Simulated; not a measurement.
# CH₇AlO₂Si: one molecule under many settings, part 2 of 2

Gaussian basis; the settings change from run to run. Earlier steps stand in the parts before.

## 7. RPBE/STO-3G

This run has charge -1, multiplicity 2, a grid of angular degree 23, D3(BJ) dispersion, high accuracy.

in.yaml

```yaml
crystal:
  periodic: [false, false, false]
  atoms:
    - {symbol: C, position_ang: [2.025312, 0.990444, -0.276739]}
    - {symbol: Al, position_ang: [0.652259, 0.063832, 0.719422]}
    - {symbol: O, position_ang: [0.916764, -0.317034, 2.347971]}
    - {symbol: O, position_ang: [-0.808697, -0.380768, 0.002478]}
    - {symbol: Si, position_ang: [-2.150317, -0.710650, -0.842546]}
    - {symbol: H, position_ang: [2.856269, 1.289035, 0.365191]}
    - {symbol: H, position_ang: [2.425401, 0.355071, -1.072476]}
    - {symbol: H, position_ang: [1.625417, 1.886011, -0.760407]}
    - {symbol: H, position_ang: [0.277018, -0.776847, 2.888824]}
    - {symbol: H, position_ang: [-2.040204, -2.050290, -1.481083]}
    - {symbol: H, position_ang: [-3.339014, -0.709046, 0.052960]}
    - {symbol: H, position_ang: [-2.363209, 0.305241, -1.909695]}
basis:
  gaussian: {orbitals: STO-3G, final_grid: {core_spheres: 8, valence_spheres: 7, degree: 23}}
total_charge: -1
magnetization: {spin_polarized: true, initial_magnetization: 1}
hamiltonian: {xc: {name: RPBE}, dispersion: d3bj}
accuracy: high
output: {forces: true}
```

On the command line:

```
$ dft run in.yaml --threads 4 --pin off --events-out ev --progress --plain --max-ram 10444MiB
```

What it wrote, shortened:

```text
Functional definition: RPBE
  name "RPBE"
  cite "Hammer, Hansen & Nørskov, Phys. Rev. B 59, 7413 (1999) doi:10.1103/PhysRevB.59.7413"
  cite "Perdew, Burke & Ernzerhof, Phys. Rev. Lett. 77, 3865 (1996) doi:10.1103/PhysRevLett.77.3865"
[...]
815 factors; integrals over basis functions are off by at most 1.8e-8 eV
[...]
mean field -19471.88765557 eV, -715.5786728229 hartree, gradient 7.1e-8 eV, S^2 0.752188; 3 other end points of the search recorded, 0 dependent functions left out
[...]
reference -19471.88765995 eV, -715.5786729837 hartree; 29, 28 occupied and 11, 12 virtual orbitals, 815 factors
Total energy: -19473.15201580 eV, -715.6251372041 hartree
Atom 0 at     2.025312     0.990444    -0.276739 Å, force     1.311210     0.754807    -0.590253 eV/Å
Atom 1 at     0.652259     0.063832     0.719422 Å, force    -1.146144    -0.514981    -0.198575 eV/Å
Atom 2 at     0.916764    -0.317034     2.347971 Å, force     5.000915     2.227333     0.251053 eV/Å
Atom 3 at    -0.808697    -0.380768     0.002478 Å, force     0.824066     0.059380     0.805234 eV/Å
Atom 4 at    -2.150317    -0.710650    -0.842546 Å, force    -0.330290    -0.076219    -0.306348 eV/Å
Atom 5 at     2.856269     1.289035     0.365191 Å, force     0.668992     0.344543     0.110001 eV/Å
Atom 6 at     2.425401     0.355071    -1.072476 Å, force     0.356144    -0.194056    -0.409715 eV/Å
Atom 7 at     1.625417     1.886011    -0.760407 Å, force    -0.013775     0.516769    -0.249948 eV/Å
Atom 8 at     0.277018    -0.776847     2.888824 Å, force    -3.774019    -2.437023     2.316409 eV/Å
Atom 9 at    -2.040204    -2.050290    -1.481083 Å, force    -0.917569    -0.216570    -0.587724 eV/Å
Atom 10 at    -3.339014    -0.709046     0.052960 Å, force    -1.028236    -0.213538    -0.578394 eV/Å
Atom 11 at    -2.363209     0.305241    -1.909695 Å, force    -0.951295    -0.250443    -0.561740 eV/Å
Dipole moment:    -0.085706    -0.064344     0.082122 e Å
```

Wall time 1.3 s (4 threads of Intel Xeon at 2.60GHz, shared host).

Largest force 5.480 eV/Å, ⟨S²⟩ 0.752.

## 8. HSE06/aug-cc-pVDZ

in.yaml, as its differences from that of step 7:

```diff
@@ -16,7 +16,4 @@
 basis:
-  gaussian: {orbitals: STO-3G, final_grid: {core_spheres: 8, valence_spheres: 7, degree: 23}}
-total_charge: -1
-magnetization: {spin_polarized: true, initial_magnetization: 1}
-hamiltonian: {xc: {name: RPBE}, dispersion: d3bj}
-accuracy: high
+  gaussian: {orbitals: aug-cc-pVDZ}
+hamiltonian: {xc: {name: HSE06}}
 output: {forces: true}
```

Same command.

What it wrote, shortened:

```text
Functional definition: HSE06
  name "HSE06"
  cite "Heyd, Scuseria & Ernzerhof, J. Chem. Phys. 118, 8207 (2003) doi:10.1063/1.1564060"
  cite "Krukau, Vydrov, Izmaylov & Scuseria, J. Chem. Phys. 125, 224106 (2006) doi:10.1063/1.2404663"
  cite "Heyd & Scuseria, J. Chem. Phys. 120, 7274 (2004) doi:10.1063/1.1668634"
  cite "Ernzerhof & Perdew, J. Chem. Phys. 109, 3313 (1998) doi:10.1063/1.476928"
  cite "Perdew, Burke & Ernzerhof, Phys. Rev. Lett. 77, 3865 (1996) doi:10.1103/PhysRevLett.77.3865"
  parent pbe
[...]
  # The whole range is PBE's own exchange, as in plane waves. The composition of these papers is wPBEh.
[...]
1812 factors; integrals over basis functions are off by at most 7.3e-4 eV
262 factors; integrals over basis functions are off by at most 7.0e-7 eV
[...]
Atom 2 at     0.916764    -0.317034     2.347971 Å, force     0.190020    -0.138855     0.728782 eV/Å
Atom 3 at    -0.808697    -0.380768     0.002478 Å, force     0.512640     0.075198     0.458810 eV/Å
Atom 4 at    -2.150317    -0.710650    -0.842546 Å, force    -1.141372    -0.282068    -0.723513 eV/Å
Atom 5 at     2.856269     1.289035     0.365191 Å, force     0.170091     0.059230     0.142107 eV/Å
Atom 6 at     2.425401     0.355071    -1.072476 Å, force     0.081713    -0.140744    -0.165810 eV/Å
Atom 7 at     1.625417     1.886011    -0.760407 Å, force    -0.090634     0.187148    -0.095206 eV/Å
Atom 8 at     0.277018    -0.776847     2.888824 Å, force    -0.065787    -0.044387     0.048229 eV/Å
Atom 9 at    -2.040204    -2.050290    -1.481083 Å, force     0.023467    -0.187824    -0.083660 eV/Å
Atom 10 at    -3.339014    -0.709046     0.052960 Å, force    -0.157894     0.002681     0.130416 eV/Å
Atom 11 at    -2.363209     0.305241    -1.909695 Å, force    -0.025289     0.145905    -0.145049 eV/Å
Dipole moment:    -0.008678     0.001811    -0.023537 e Å
```

Run time: 4.2 s. Hardware: 4 threads of Intel Xeon at 2.60GHz, shared host; peak memory 0.65 GiB.

Largest force 1.380 eV/Å, dipole 0.12 D.

## 9. rPW86-PBE/def2-TZVPP

This run has density fitting with cc-pVTZ-jkfit, the search for lower states set to full.

in.yaml, as its differences from that of step 8:

```diff
@@ -16,4 +16,5 @@
 basis:
-  gaussian: {orbitals: aug-cc-pVDZ}
-hamiltonian: {xc: {name: HSE06}}
+  gaussian: {orbitals: def2-TZVPP, fitting: {mean_field: cc-pVTZ-jkfit}}
+hamiltonian: {xc: {name: rPW86-PBE}}
+scf: {lower_state_search: full}
 output: {forces: true}
```

The command is unchanged.

What it wrote, shortened:

```text
Functional definition: rPW86-PBE
  name "rPW86-PBE"
  cite "Murray, Lee & Langreth, J. Chem. Theory Comput. 5, 2754 (2009) doi:10.1021/ct900365q"
  cite "Perdew, Burke & Ernzerhof, Phys. Rev. Lett. 77, 3865 (1996) doi:10.1103/PhysRevLett.77.3865"
  parent pbe
[...]
689 factors; integrals over basis functions are off by at most 9.9e-1 eV
[...]
mean field -19752.83734298 eV, -725.9033834003 hartree, gradient 5.9e-5 eV, S^2 0.000000; 1 other end points of the search recorded, 0 dependent functions left out
[...]
reference -19752.83748253 eV, -725.9033885289 hartree; 28, 28 occupied and 247, 247 virtual orbitals, 689 factors
Total energy: -19752.83748253 eV, -725.9033885289 hartree
Atom 0 at     2.025312     0.990444    -0.276739 Å, force     0.092545     0.054646    -0.041148 eV/Å
Atom 1 at     0.652259     0.063832     0.719422 Å, force     0.191255     0.140663    -0.165066 eV/Å
Atom 2 at     0.916764    -0.317034     2.347971 Å, force     0.369108     0.088597     0.261511 eV/Å
Atom 3 at    -0.808697    -0.380768     0.002478 Å, force     0.124180     0.007358     0.117041 eV/Å
Atom 4 at    -2.150317    -0.710650    -0.842546 Å, force    -0.517733    -0.129656    -0.323159 eV/Å
Atom 5 at     2.856269     1.289035     0.365191 Å, force     0.081469     0.033354     0.045112 eV/Å
Atom 6 at     2.425401     0.355071    -1.072476 Å, force     0.041637    -0.049659    -0.070301 eV/Å
Atom 7 at     1.625417     1.886011    -0.760407 Å, force    -0.025880     0.079934    -0.041388 eV/Å
Atom 8 at     0.277018    -0.776847     2.888824 Å, force    -0.266342    -0.205468     0.270273 eV/Å
Atom 9 at    -2.040204    -2.050290    -1.481083 Å, force    -0.006500    -0.057927    -0.030899 eV/Å
Atom 10 at    -3.339014    -0.709046     0.052960 Å, force    -0.059897    -0.001606     0.028073 eV/Å
Atom 11 at    -2.363209     0.305241    -1.909695 Å, force    -0.023842     0.039761    -0.050049 eV/Å
Dipole moment:     0.003021    -0.002925     0.009849 e Å
```

Wall time 7 s (4 threads of Intel Xeon at 2.60GHz, shared host).

Largest force 0.624 eV/Å, dipole 0.05 D.

## 10. wB97X/def2-SVP

Set apart from the defaults: multiplicity 3, restricted open-shell orbitals, coordinates scaled by 0.92, high accuracy.

in.yaml

```yaml
crystal:
  periodic: [false, false, false]
  atoms:
    - {symbol: C, position_ang: [1.863287, 0.911208, -0.254600]}
    - {symbol: Al, position_ang: [0.600078, 0.058726, 0.661869]}
    - {symbol: O, position_ang: [0.843423, -0.291671, 2.160133]}
    - {symbol: O, position_ang: [-0.744001, -0.350306, 0.002279]}
    - {symbol: Si, position_ang: [-1.978292, -0.653798, -0.775142]}
    - {symbol: H, position_ang: [2.627768, 1.185912, 0.335976]}
    - {symbol: H, position_ang: [2.231369, 0.326666, -0.986678]}
    - {symbol: H, position_ang: [1.495383, 1.735131, -0.699574]}
    - {symbol: H, position_ang: [0.254856, -0.714700, 2.657718]}
    - {symbol: H, position_ang: [-1.876987, -1.886267, -1.362596]}
    - {symbol: H, position_ang: [-3.071893, -0.652322, 0.048723]}
    - {symbol: H, position_ang: [-2.174152, 0.280822, -1.756919]}
basis:
  gaussian: {orbitals: def2-SVP}
magnetization: {spin_polarized: false, initial_magnetization: 2}
hamiltonian: {xc: {name: wB97X}}
accuracy: high
output: {forces: true}
```

Same command.

What it wrote, shortened:

```text
Functional definition: wB97X
  name "wB97X"
  cite "Chai & Head-Gordon, J. Chem. Phys. 128, 084106 (2008) doi:10.1063/1.2834918"
  cite "Becke, J. Chem. Phys. 107, 8554 (1997) doi:10.1063/1.475007"
[...]
  # The coefficients of nought are those of the uniform gas.
[...]
      + exact_x_lr(omega)
[...]
      + integral(e_c_pw_opposite_spin*poly(b97_u_opposite, 1, cos1, cos2, cos3, cos4))
2529 factors; integrals over basis functions are off by at most 9.2e-9 eV
463 factors; integrals over basis functions are off by at most 2.3e-9 eV
[...]
mean field -19702.71938550 eV, -724.0615824343 hartree, gradient 2.5e-8 eV, S^2 2.000000; 8 other end points of the search recorded, 0 dependent functions left out
[...]
reference -19702.71938432 eV, -724.0615823907 hartree; 29, 27 occupied and 84, 86 virtual orbitals, 2529 factors
Total energy: -19702.71938432 eV, -724.0615823907 hartree
[...]
Atom 2 at     0.843423    -0.291671     2.160133 Å, force     5.570226     1.477984     2.172226 eV/Å
Atom 3 at    -0.744001    -0.350306     0.002279 Å, force     2.256564     0.127844     1.446668 eV/Å
Atom 4 at    -1.978292    -0.653798    -0.775142 Å, force    -4.604814    -1.210315    -3.155144 eV/Å
Atom 5 at     2.627768     1.185912     0.335976 Å, force     2.757953     0.677600     3.898589 eV/Å
Atom 6 at     2.231369     0.326666    -0.986678 Å, force     0.908377    -3.682052    -3.020784 eV/Å
Atom 7 at     1.495383     1.735131    -0.699574 Å, force    -2.774545     3.370279    -1.412073 eV/Å
Atom 8 at     0.254856    -0.714700     2.657718 Å, force    -3.890764    -2.858334     3.553993 eV/Å
Atom 9 at    -1.876987    -1.886267    -1.362596 Å, force     0.111198    -2.762897    -1.388731 eV/Å
Atom 10 at    -3.071893    -0.652322     0.048723 Å, force    -2.487985     0.034040     1.858595 eV/Å
Atom 11 at    -2.174152     0.280822    -1.756919 Å, force    -0.543492     2.085887    -2.251882 eV/Å
Dipole moment:     0.507467     0.152698    -0.271190 e Å
```

It took 50 s on 4 threads of Intel Xeon at 2.60GHz, shared host; peak memory 1.3 GiB.

Largest force 6.159 eV/Å, dipole 2.86 D.

## 11. All runs side by side

```csv
level,charge,multiplicity,geometry,functions,energy (eV),time
r2SCAN0/def2-SVP,-1,2,"relaxed, point charge",113,-19706.895,4.1 s
B3LYP5/aug-cc-pVTZ,0,1,scaled,399,-19720.074,51 s
BHLYP/cc-pVTZ-DK,0,1,shaken,256,-19717.422,2.1 s
B3LYP/x2c-TZVPPall,0,1,relaxed,275,-19760.474,4.2 s
HSE06/x2c-TZVPPall,0,1,relaxed,275,-19746.117,4.5 s
RPBE/STO-3G,-1,2,relaxed,40,-19473.152,1.3 s
HSE06/aug-cc-pVDZ,0,1,relaxed,186,-19711.390,4.2 s
rPW86-PBE/def2-TZVPP,0,1,relaxed,275,-19752.837,7 s
wB97X/def2-SVP,0,3,scaled,113,-19702.719,50 s
```

## 12. Summary of results

The summary covers parts 1 to 2.

```
                                         quantity                     value
                                             runs                         9
                                         quickest        RPBE/STO-3G, 1.3 s
                                          slowest  B3LYP5/aug-cc-pVTZ, 51 s
spread of total energies, same state and geometry                   49.1 eV
                  dipole, same state and geometry            0.05 to 0.12 D
```

B3LYP5/aug-cc-pVTZ took 39 times as long as RPBE/STO-3G. The jobs differ in tasks and options as well as level. The totals spread over 49 eV; they can't be compared across methods or bases. Some of these runs are scalar-relativistic and others not, which shifts the totals of all-electron atoms past neon by eV; core potentials, where a basis has them, take the core out of the total altogether. At the PBE0-D4/def2-TZVP geometry and in the same state, runs without warnings or point charges leave forces up to 1.38 eV/Å (HSE06/aug-cc-pVDZ), against 5.5 eV/Å where the atoms were moved.
